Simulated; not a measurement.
# The series with 47 electrons, Ag to No⁵⁵⁺

The task here is to estimate one member of a computed series from the others.

Method: scalar-relativistic Kohn-Sham, PBE, spin-polarised, spherical densities, point nucleus; open shells are filled with parallel spins first. Code: a radial shooting solver on a logarithmic mesh, Libxc functionals.

### The atom as given

| Item | Value |
| --- | --- |
| electrons | 47 |
| ions | Ag, Te⁵⁺, La¹⁰⁺, Sm¹⁵⁺, Ho²⁰⁺, Hf²⁵⁺, Ir³⁰⁺, Pb³⁵⁺, Fr⁴⁰⁺, U⁴⁵⁺, Bk⁵⁰⁺, No⁵⁵⁺ |
| configuration | NIST ground configuration of each |

The first run:

Settings of this run:

```text
Z 47
configuration [Kr] 4d10 5s1
relativity scalar-relativistic
functional pbe,pbe
spin polarised
nucleus point
c 137.035999084
```

Steps of the session up to this table: Ag, [Kr] 4d10 5s1; Te⁵⁺, [Kr] 4d10 5s1; La¹⁰⁺, [Kr] 4d10 5s1; Sm¹⁵⁺, [Kr] 4d10 4f1; Ho²⁰⁺, [Kr] 4d10 4f1; Hf²⁵⁺, [Kr] 4d10 4f1; Ir³⁰⁺, [Kr] 4d10 4f1; Pb³⁵⁺, [Kr] 4d10 4f1; Fr⁴⁰⁺, [Kr] 4d10 4f1; U⁴⁵⁺, [Kr] 4d10 4f1; Bk⁵⁰⁺, [Kr] 4d10 4f1; No⁵⁵⁺, [Kr] 4d10 4f1.

One table of the session follows, with a row left open; its other results are not shown here.

| ion | E (hartree) | ε(4p down) (eV) | ε(4d up) (eV) | ε(4d down) (eV) | ε(5s up, empty in some) (eV) |
| --- | --- | --- | --- | --- | --- |
| Ag | -5316.04184 | -58.520 | -7.503 | -7.298 | -4.734 |
| Te⁵⁺ | ? | ? | ? | ? | ? |
| La¹⁰⁺ | -8467.8992 | -340.49 | -243.64 | -243.18 | -162.50 |
| Sm¹⁵⁺ | -10358.4813 | -547.40 | -426.21 | -424.99 | -287.08 |
| Ho²⁰⁺ | -12469.1428 | -809.03 | -660.16 | -658.73 | -446.82 |
| Hf²⁵⁺ | -14807.6943 | -1118.1 | -938.78 | -937.16 | -638.91 |
| Ir³⁰⁺ | -17384.6567 | -1474.9 | -1261.8 | -1260.0 | -864.18 |
| Pb³⁵⁺ | -20212.7409 | -1880.1 | -1629.2 | -1627.2 | -1123.8 |
| Fr⁴⁰⁺ | -23307.4283 | -2334.5 | -2041.0 | -2038.9 | -1419.5 |
| U⁴⁵⁺ | -26687.8380 | -2839.2 | -2497.6 | -2495.3 | -1753.3 |
| Bk⁵⁰⁺ | -30378.0452 | -3395.5 | -2999.2 | -2996.7 | -2127.8 |
| No⁵⁵⁺ | -34409.1611 | -4004.7 | -3546.1 | -3543.4 | -2546.6 |

**Question.** Estimate the row for Te⁵⁺.

**Answer.** E (hartree): -6788.97611; ε(4p down) (eV): -172.01; ε(4d up) (eV): -99.010; ε(4d down) (eV): -98.651; ε(5s up, empty in some) (eV): -65.677. In the column «E (hartree)» it lies between La¹⁰⁺ (-8467.8992) and Ag (-5316.04184).

What this shows: Between Ag and No⁵⁵⁺, 4d down binds 486 times more strongly and its mean radius falls by a factor 5.11. The order of these tabulated levels, which need not hold every outer shell, does not change along the series.

Timing: 12 timed runs behind this needed 0.22 to 0.27 s of wall time each (median 0.25 s), on one thread (processor not recorded).
